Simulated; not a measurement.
# ZnSe₂: energy over volume and cell shape

A grid of calculations on ZnSe₂ (Pa-3, No. 205; 12 atoms in the cell), to see where the energy is lowest and how it rises around there.

Method: DFT PBE, scalar-relativistic, plane waves, PAW.

1 further run of the same task is left out (set aside as unsound or not needed).

### 1 The system as given

Symmetry: Pa-3, No. 205, cubic system. The conventional cell has a = 6.374 Å, b = 6.374 Å, c = 6.374 Å, α = 90.00°, β = 90.00°, γ = 90.00°. Zn (site symmetry -3) has 6 Se at 2.68 Å as nearest neighbours. Se (site symmetry 3) has 1 Se at 2.40 Å and 3 Zn at 2.68 Å as nearest neighbours.

Coordinates:

```
Zn Se
1.0
     6.37413    0.00000    0.00000
     0.00000    6.37413    0.00000
     0.00000    0.00000    6.37413
Zn Se
4 8
Direct
  0.50000 0.50000 0.00000
  0.50000 0.00000 0.50000
  0.00000 0.50000 0.50000
  0.00000 0.00000 0.00000
  0.10852 0.89148 0.39148
  0.89148 0.39148 0.10852
  0.39148 0.10852 0.89148
  0.60852 0.60852 0.60852
  0.89148 0.10852 0.60852
  0.10852 0.60852 0.89148
  0.60852 0.89148 0.10852
  0.39148 0.39148 0.39148
```

The structure comes from the Materials Project (structure only).

### 2 A first look at the start

input.yaml reads:

```yaml
crystal:
  lattice:
    - [6.374129, 0.0, 0.0]
    - [0.0, 6.374129, 0.0]
    - [0.0, 0.0, 6.374129]
  atoms:
    - { symbol: Zn, position: [0.5, 0.5, 0.0] }
    - { symbol: Zn, position: [0.5, 0.0, 0.5] }
    - { symbol: Zn, position: [0.0, 0.5, 0.5] }
    - { symbol: Zn, position: [0.0, 0.0, 0.0] }
    - { symbol: Se, position: [0.108523, 0.891477, 0.391477] }
    - { symbol: Se, position: [0.891477, 0.391477, 0.108523] }
    - { symbol: Se, position: [0.391477, 0.108523, 0.891477] }
    - { symbol: Se, position: [0.608523, 0.608523, 0.608523] }
    - { symbol: Se, position: [0.891477, 0.108523, 0.608523] }
    - { symbol: Se, position: [0.108523, 0.608523, 0.891477] }
    - { symbol: Se, position: [0.608523, 0.891477, 0.108523] }
    - { symbol: Se, position: [0.391477, 0.391477, 0.391477] }
basis:
  ecutwfc: 520.0
kpoints:
  mp_grid: { grid: [4, 4, 4] }
hamiltonian:
  xc: pbe
  pseudopotentials: { kind: paw, paw: { folder: soft_1 } }
scf:
  occupations: { method: gaussian, width: 0.1 }
output:
  forces: true
  stress: true
  eigenvalues: true
```

Command:

```
dft run input.yaml --threads 4 --pin off --max-ram 8192MiB --backend cpu --events-out ev --progress --plain --runs-dir out
```

Output, shortened:

```text
[...]
SCF converged after 10 iterations
Free energy (F): -57032.799481 eV
[...]
E sigma→0 (E₀):  -57032.799481 eV
Fermi energy:    8.968364 eV
[...]
--- Forces (eV/Å), atoms counted from 1 ---
  atom   1  Zn     0.00000000    -0.00000000    -0.00000000
  atom   2  Zn     0.00000000    -0.00000000    -0.00000000
  atom   3  Zn     0.00000000    -0.00000000    -0.00000000
  atom   4  Zn     0.00000000    -0.00000000    -0.00000000
  atom   5  Se    -0.00271186     0.00271186     0.00271186
  atom   6  Se     0.00271186     0.00271186    -0.00271186
  atom   7  Se     0.00271186    -0.00271186     0.00271186
  atom   8  Se    -0.00271186    -0.00271186    -0.00271186
[...]
--- Stress (GPa, compression-positive) ---
       -0.289135       0.000000       0.000000
        0.000000      -0.289135       0.000000
        0.000000       0.000000      -0.289135
  P = ⅓ Tr σ = -0.2891 GPa (-2.891 kbar)
--- Band table (eV; the first three rows and the last of 11) ---
[...]
```

Run time: 6.9 s. Hardware: 4 threads of AMD EPYC 7B13 (Zen 3), shared host; peak memory 1.2 GiB.

From the probe: pressure -0.3 GPa, largest force 0.00 eV/Å, gap on this mesh 0.80 eV.

(Part 1 of 4 ends here.)
